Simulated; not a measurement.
# Ba2IrO4 (I4/mmm): relaxation of cell and ions in Python

Aim: a relaxation of cell and ions, for Ba2IrO4 (I4/mmm), run from a script.

Program: an electronic-structure code through its Python package. Level of theory: DFT PBEsol, plane waves, PAW. These are calculated values, not measurements.

**Experimental background.**

Ba₂IrO₄, tetragonal K₂NiF₄-type phase: measured cell, gap, bands and magnetism

Q: Which phase is meant, and what is its cell?

A: It is the layered perovskite, I4/mmm, metastable at ambient conditions and made in bulk under high pressure [3]. Bulk polycrystals have a = 4.030 Å and c = 13.333 Å, quoted from earlier work [2][5]. Zero-point motion and thermal expansion make a measured cell larger than a static one, typically by a few tenths of a per cent in each length. A film of about 15 nm on PrScO₃, slightly compressed in plane, has c = 13.34 Å [2]. A film of about 10 nm on SrTiO₃, strongly compressed but slightly relaxed, has an average a of 3.91 Å [5].

Q: How large is the gap?

A: Twice the activation energy of the resistivity gives about 140 meV, quoted from earlier work on bulk material [1]. A Wood–Tauc fit to the room-temperature absorption edge of an epitaxial film gives 110 meV, with an exponent of 1.5 taken to suggest a direct gap [4]. Neither is a quasiparticle gap: electron–hole attraction places an optical edge below it, and the fitted edge is an extrapolation below the measured photon energies, so it also depends on the assumed line shape. Photoemission shows no notable change of the gap around the magnetic ordering temperature, which is read as favouring a Mott over a Slater picture [1].

Q: Where do the occupied bands lie?

A: In photoemission from cleaved crystals, the valence band maximum is at X, with a peak 0.21 eV below the Fermi level; the jeff = 3/2 maximum at M lies at 0.26 eV [1]. The film on PrScO₃ has its peaks at about 0.3 eV at (π,0) and 0.4 eV at (π,π) [2]. All these energies depend on where the Fermi level lies within the gap. The peaks are broad, and the one at X already lies deeper than the whole transport gap, which suggests unresolved overlapping features [1].

Q: How wide are the bands, and how large is the spin–orbit splitting?

A: For the crystals at 130 K the widths are about 0.8 eV for jeff = 1/2 and 2.5 eV for jeff = 3/2 [1]. In the film, the jeff = 1/2 band spans 0.9 ± 0.1 eV from (0,0) to (π,0), and the t₂g bands together about 1.4 eV [2]. That total is well below the jeff = 3/2 width given for the crystals, so the two analyses disagree. The two upper bands of the film are 0.5 ± 0.1 eV apart at Γ, a separation read through tight-binding models as the spin–orbit parameter [2].

Q: What is known of the magnetism?

A: Quoted Néel temperatures are 230 K [1] and 240 K [3][5]. X-ray scattering at 7 K from a compressed film on GdScO₃ agrees with the collinear in-plane antiferromagnetism of the bulk [3]. Magnon dispersions at 10 K, fitted with a pseudospin-½ Heisenberg model, give first-, second- and third-neighbour couplings of about 85, −15 and 10 meV on PrScO₃, and 82, −19 and 16 meV on GdScO₃ (negative is ferromagnetic) [3].

Sources

[1] "The electronic structure of the high-symmetry perovskite iridate Ba2IrO4" (2013, arXiv:1310.1307)
[2] "Correlated vs. conventional insulating behavior in the Jeff=1/2 vs. 3/2 bands in the layered iridate Ba2IrO4" (2014, arXiv:1408.6314)
[3] "Magnetic Excitations in Square Lattice Iridates: Contrast between Ba$_2$IrO$_4$ and Sr$_2$IrO$_4$" (2022, arXiv:2203.13102)
[4] "Investigations of metastable Ca2IrO4 epitaxial thin-films: systematic comparison with Sr2IrO4 and Ba2IrO4" (2016, doi:10.1038/srep25967)
[5] "Epitaxial Ba2IrO4 thin-films grown on SrTiO3 substrates by pulsed laser deposition" (2014, arXiv:1402.6591)

This is context; the session makes no direct comparison.

**1. Starting point**

The structure is tetragonal, space group I4/mmm (No. 139). Conventional cell: a = 4.033 Å, b = 4.033 Å, c = 13.437 Å, α = 90.00°, β = 90.00°, γ = 90.00°. Ba (site symmetry 4mm) has 9 O at 2.70 to 2.85 Å as nearest neighbours. Ir (site symmetry 4/mmm) is surrounded by 6 O at 2.02 to 2.07 Å. O (site symmetry mmm) is surrounded by 2 Ir at 2.02 Å and 4 Ba at 2.80 Å. Around O (site symmetry 4mm) lie 1 Ir at 2.07 Å and 5 Ba at 2.70 to 2.85 Å.

No structure file is read: the coordinates are typed or built in the script.

**2. The code**

The input, vcrelax_ba2iro4.py:

```python
"""Cell relaxation of Ba2IrO4."""

import logging
import sys
import warnings

import dft as az
from ase import Atoms
from ase.neighborlist import neighbor_list
import numpy as np

logging.basicConfig(stream=sys.stdout, format="%(levelname)s:%(name)s:%(message)s")
logger = logging.getLogger("dft_job")
logger.setLevel(logging.INFO)

def edges_and_angles(cell):
    cell = np.asarray(cell)
    a, b, c = np.linalg.norm(cell, axis=1)
    cosines = cell[1] @ cell[2] / (b * c), cell[0] @ cell[2] / (a * c), cell[0] @ cell[1] / (a * b)
    return (a, b, c, *np.degrees(np.arccos(cosines)))

warnings.simplefilter("ignore", az.DeckWarning)

lattice = az.Lattice.of(
    [-2.01653965, 2.01653965, 6.71838265],
    [2.01653965, -2.01653965, 6.71838265],
    [2.01653965, 2.01653965, -6.71838265],
)
sites = [
    ("Ba", [0.35490688, 0.35490688, 0.0]),
    ("Ba", [0.64509312, 0.64509312, 0.0]),
    ("Ir", [0.0, 0.0, 0.0]),
    ("O", [0.5, 0.0, 0.5]),
    ("O", [0.15420584, 0.15420584, 0.0]),
    ("O", [0.84579416, 0.84579416, 0.0]),
    ("O", [0.0, 0.5, 0.5]),
]
cell = az.Crystal(lattice=lattice)
for symbol, position in sites:
    cell = cell.atom(symbol, position)

# only the volume may change
job = (
    cell.calculation()
    .kpoints(9)
    .functional("PBEsol")
    .occupations("fermi_dirac", width=0.15)
    .relax(force_tolerance=0.02, fix_cell=["shape"])
)
steps = []


def collect(event):
    if event["event"] == "relax_step":
        steps.append(event["data"])


outcome = job.session().plan().execute(on_event=collect)
data = outcome.report
for s in steps:
    flag = "" if s["accepted"] else "  (rejected)"
    logger.info("step %2d  E = %.5f eV  largest force component = %.4f eV/A%s" % (s["step"], s["lagrangian_ev"], s["allowed_force_max_ev_ang"], flag))

first, last = steps[0], steps[-1]
symbols = [site.symbol for site in outcome.lattice.sites]
logger.info(f"energy gained {first['lagrangian_ev'] - last['lagrangian_ev']:.4f} eV in {len(steps) - 1} steps")
for label, vectors in (("before", first["cell_ang"]), ("after", outcome.lattice.cell_ang)):
    print(label, "a b c (A) {:.4f} {:.4f} {:.4f}  angles {:.2f} {:.2f} {:.2f}".format(*edges_and_angles(vectors)), f" V = {abs(np.linalg.det(vectors)):.3f} A^3")
print("final stress xx yy zz (GPa, compression positive):", np.round(np.diag(data["stress_gpa"]), 3) + 0.0)

logger.info("relaxed fractional positions")
for site in outcome.lattice.sites:
    print(f"  {site.symbol:2s}", " ".join(f"{v % 1:8.5f}" for v in np.round(site.position_frac, 5)))

final = Atoms(symbols, positions=last["positions_ang"], cell=outcome.lattice.cell_ang, pbc=True)
i, j, d = neighbor_list("ijd", final, 4.5)
logger.info("neighbours within 1.2 times the shortest distance of each atom (A)")
for atom in range(len(final)):
    near = [m for m in np.argsort(d) if i[m] == atom]
    shell = [m for m in near if d[m] < 1.2 * d[near[0]]]
    print(f"{symbols[atom]}{atom} ({len(shell)}):", ", ".join(f"{symbols[j[m]]} {d[m]:.3f}" for m in shell))

logger.info("%-22s %14.5f eV" % ("F = E - TS", data["free_energy_ev"]))
logger.info("%-22s %14.5f eV" % ("E", data["internal_energy_ev"]))
logger.info("%-22s %14.5f eV" % ("Harris-Foulkes", data["harris_foulkes_ev"]))
logger.info("%-22s %14.5f eV" % ("Fermi level", data["fermi_energy_ev"]))

used = data["setup"]
print("cutoffs (eV):", used["ecut_ev"], used["ecutrho_ev"], " FFT grid:", used["fft_dense"])
logger.info("cell volume {:.3f} A^3, {} symmetry operations".format(used["cell_volume_ang3"], used["n_sym_ops"]))
```

**3. Launch**

Started as:

```console
$ python vcrelax_ba2iro4.py
```

What it wrote:

```text
INFO:dft_job:step  1  E = -25771.43585 eV  largest force component = 0.1509 eV/A
INFO:dft_job:step  2  E = -25771.38814 eV  largest force component = 1.1776 eV/A  (rejected)
INFO:dft_job:step  3  E = -25771.50903 eV  largest force component = 0.0264 eV/A
INFO:dft_job:step  4  E = -25771.51402 eV  largest force component = 0.0361 eV/A
INFO:dft_job:step  5  E = -25771.51422 eV  largest force component = 0.0019 eV/A
INFO:dft_job:step  6  E = -25771.50386 eV  largest force component = 0.0014 eV/A
INFO:dft_job:step  7  E = -25771.50438 eV  largest force component = 0.0004 eV/A
INFO:dft_job:step  8  E = -25771.50396 eV  largest force component = 0.0003 eV/A
INFO:dft_job:energy gained 0.0681 eV in 7 steps
before a b c (A) 7.2986 7.2986 7.2986  angles 147.92 147.92 46.00  V = 109.279 A^3
after a b c (A) 7.2020 7.2020 7.2020  angles 147.92 147.92 46.00  V = 104.998 A^3
final stress xx yy zz (GPa, compression positive): [ 0.432  0.432 -0.868]
INFO:dft_job:relaxed fractional positions
  Ba  0.35475  0.35475  0.00000
  Ba  0.64525  0.64525  0.00000
  Ir  0.00000  0.00000  0.00000
  O   0.50000  0.00000  0.50000
  O   0.15487  0.15487  0.00000
  O   0.84513  0.84513  0.00000
  O   0.00000  0.50000  0.50000
INFO:dft_job:neighbours within 1.2 times the shortest distance of each atom (A)
Ba0 (9): O 2.650, O 2.769, O 2.769, O 2.769, O 2.769, O 2.817, O 2.817, O 2.817, O 2.817
Ba1 (9): O 2.650, O 2.769, O 2.769, O 2.769, O 2.769, O 2.817, O 2.817, O 2.817, O 2.817
Ir2 (6): O 1.990, O 1.990, O 1.990, O 1.990, O 2.053, O 2.053
O3 (2): Ir 1.990, Ir 1.990
O4 (1): Ir 2.053
O5 (1): Ir 2.053
O6 (2): Ir 1.990, Ir 1.990
INFO:dft_job:F = E - TS               -25771.50396 eV
INFO:dft_job:E                        -25771.27456 eV
INFO:dft_job:Harris-Foulkes           -25771.50396 eV
INFO:dft_job:Fermi level                  12.48084 eV
cutoffs (eV): 420.0 1680.0  FFT grid: [27, 27, 50]
INFO:dft_job:cell volume 104.998 A^3, 16 symmetry operations
```

Wall time 2.1 min (1 thread of Arm Neoverse V2, shared host); peak memory 0.65 GiB.

Lines on the test bed's own set-up are left out of the output.

A comment line of the script is reworded here; the code is as run.

**4. The run's own record**

The report of the run holds:

```csv
item,value
SCF cycles in all,59
k-points solved,75
plane waves,2035
bands,39
valence electrons,61
free energy (eV),-25771.50396
Fermi level (eV),12.481
pressure (GPa; positive when compressed),0.00
```

**5. Path of the relaxation**

Step by step:

| step | E - E(step 1) (eV/cell) | largest force component (eV/Å) | pressure (GPa) | volume (Å³) |
| --- | --- | --- | --- | --- |
| 1 | 0.0000 | 0.1509 | -5.02 | 109.28 |
| 2 | 0.0477 | 1.1776 | 4.68 | 102.55 |
| 3 | -0.0732 | 0.0264 | -0.94 | 105.96 |
| 4 | -0.0782 | 0.0361 | 0.07 | 105.16 |
| 5 | -0.0784 | 0.0019 | 0.00 | 105.14 |
| 6 | -0.0680 | 0.0014 | -0.17 | 105.14 |
| 7 | -0.0685 | 0.0004 | 0.00 | 105.00 |
| 8 | -0.0681 | 0.0003 | 0.00 | 105.00 |

Step 1 is the start. Steps 6, 8 each repeat the geometry before them on a plane-wave basis chosen anew, so the energy can jump there without any move. Step 2 was tried and not accepted.

Lengths and angles in the start's conventional setting:

|  | before | after | change |
| --- | --- | --- | --- |
| a (Å) | 4.033 | 3.980 | -1.3 % |
| b (Å) | 4.033 | 3.980 | -1.3 % |
| c (Å) | 13.437 | 13.259 | -1.3 % |
| volume (Å³/atom) | 15.61 | 15.00 | -3.9 % |
| shortest distance (Å) | 2.017 | 1.990 | -1.3 % |
| space group (0.01 Å) | I4/mmm | I4/mmm | same |

The run keeps the 16 symmetry operations of the start, so it could not have lowered the symmetry.

[end of part 1 of 2]
